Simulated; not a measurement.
**Ionising iron step by step, Fe¹³⁺ to Fe²⁵⁺**

How much does each further electron of iron cost? Each ion is computed in its NIST ground configuration. Each value is a difference of total energies (Δ-SCF).

Method: scalar-relativistic Kohn-Sham, exchange-only LDA, spin-polarised, spherical densities, point nucleus; open shells are filled with parallel spins first. Code: a radial shooting solver on a logarithmic mesh, Libxc functionals.

**1. The system**

```
element             : iron (Z = 26)
charges             : 13 to 25
first configuration : [Ne] 3s2 3p1
last configuration  : 1s1
```

The outer shells:

Fe¹³⁺
```
[Ne] core
3s [↑↓]
3p [↑ ][  ][  ]
```

Fe²⁵⁺
```
1s [↑ ]
```

**2. Fe¹³⁺, [Ne] 3s2 3p1**

Settings of this run:

```text
Z 26
configuration [Ne] 3s2 3p1
relativity scalar-relativistic
functional lda,
spin polarised
nucleus point
c 137.035999084
```

**3. Fe¹⁴⁺, [Ne] 3s2**

Settings of this run:

```text
Z 26
configuration [Ne] 3s2
relativity scalar-relativistic
functional lda,
spin polarised
nucleus point
c 137.035999084
```

**4. Fe¹⁵⁺, [Ne] 3s1**

Settings of this run:

```text
Z 26
configuration [Ne] 3s1 3p0 4s0
relativity scalar-relativistic
functional lda,
spin polarised
nucleus point
c 137.035999084
```

**5. Fe¹⁶⁺, [Ne]**

Settings of this run:

```text
Z 26
configuration [Ne] 3s0 3p0
relativity scalar-relativistic
functional lda,
spin polarised
nucleus point
c 137.035999084
```

**6. Fe¹⁷⁺, [He] 2s2 2p5**

Settings of this run:

```text
Z 26
configuration [He] 2s2 2p5 3s0 3p0
relativity scalar-relativistic
functional lda,
spin polarised
nucleus point
c 137.035999084
```

**7. Fe¹⁸⁺, [He] 2s2 2p4**

Settings of this run:

```text
Z 26
configuration [He] 2s2 2p4
relativity scalar-relativistic
functional lda,
spin polarised
nucleus point
c 137.035999084
```

**8. Fe¹⁹⁺, [He] 2s2 2p3**

Settings of this run:

```text
Z 26
configuration [He] 2s2 2p3
relativity scalar-relativistic
functional lda,
spin polarised
nucleus point
c 137.035999084
```

**9. Fe²⁰⁺, [He] 2s2 2p2**

Settings of this run:

```text
Z 26
configuration [He] 2s2 2p2 3s0 3p0
relativity scalar-relativistic
functional lda,
spin polarised
nucleus point
c 137.035999084
```

**10. Fe²¹⁺, [He] 2s2 2p1**

Settings of this run:

```text
Z 26
configuration [He] 2s2 2p1
relativity scalar-relativistic
functional lda,
spin polarised
nucleus point
c 137.035999084
```

**11. Fe²²⁺, [He] 2s2**

Settings of this run:

```text
Z 26
configuration [He] 2s2
relativity scalar-relativistic
functional lda,
spin polarised
nucleus point
c 137.035999084
```

**12. Fe²³⁺, [He] 2s1**

Settings of this run:

```text
Z 26
configuration [He] 2s1
relativity scalar-relativistic
functional lda,
spin polarised
nucleus point
c 137.035999084
```

**13. Fe²⁴⁺, [He]**

Settings of this run:

```text
Z 26
configuration [He] 2s0 2p0
relativity scalar-relativistic
functional lda,
spin polarised
nucleus point
c 137.035999084
```

**14. Fe²⁵⁺, 1s1**

Settings of this run:

```text
Z 26
configuration 1s1 2s0 2p0
relativity scalar-relativistic
functional lda,
spin polarised
nucleus point
c 137.035999084
```

Q: Predict the outcome of this session. Wanted: for each run, species; configuration; Δ-SCF; −ε(HOMO); NIST; error.

**Answer**, as computed:

```csv
species,configuration,Δ-SCF (eV),−ε(HOMO) (eV),NIST (eV),error (%)
Fe¹³⁺,[Ne] 3s2 3p1,388.98,373.54,392 (semi-emp.),-0.8
Fe¹⁴⁺,[Ne] 3s2,453.37,439.47,456.2 (exp.),-0.6
Fe¹⁵⁺,[Ne] 3s1,489.24,474.98,489.31 (semi-emp.),-0.0
Fe¹⁶⁺,[Ne],1262.4,1216.1,1263 (semi-emp.),-0.0
Fe¹⁷⁺,[He] 2s2 2p5,1356.2,1309.4,1358 (semi-emp.),-0.1
Fe¹⁸⁺,[He] 2s2 2p4,1449.6,1403.3,1460 (semi-emp.),-0.7
Fe¹⁹⁺,[He] 2s2 2p3,1581.5,1530.6,1575.6 (exp.),+0.4
Fe²⁰⁺,[He] 2s2 2p2,1684.2,1632.9,1687 (semi-emp.),-0.2
Fe²¹⁺,[He] 2s2 2p1,1786.3,1735.7,1798 (semi-emp.),-0.7
Fe²²⁺,[He] 2s2,1940.6,1902.9,1950 (semi-emp.),-0.5
Fe²³⁺,[He] 2s1,2042.5,2004.0,2045.8 (theory),-0.2
Fe²⁴⁺,[He],8805.9,8650.1,8828.2 (theory),-0.3
Fe²⁵⁺,1s1,9250.0,9090.4,9277.7 (theory),-0.3
```

Reference values: NIST Atomic Spectra Database (exp. measured, semi-emp. semi-empirical, theory a theoretical value adopted there). Per unit of the charge left behind, the cost jumps most at Fe²⁴⁺ ([He]): from 2042.5 to 8805.9 eV. There the highest level belongs to another shell. The Δ-SCF values miss the measured or semi-empirical entries by -0.3 % in the signed mean; the largest miss is -0.8 % (Fe¹³⁺). Minus the highest eigenvalue gives 96 to 98 % of the Δ-SCF value along the ladder. Open shells are spherical and high-spin; term and fine-structure splittings are not resolved.

**Sources of the measured values.**

NIST Atomic Spectra Database reports: ionisation energy of Fe¹⁴⁺ 456.2 ± 0.5 eV; ionisation energy of Fe¹⁹⁺ 1575.6 ± 0.5 eV.

Timing: 13 timed runs behind this needed 0.04 to 0.12 s of wall time each (median 0.08 s), on one thread (processor not recorded).
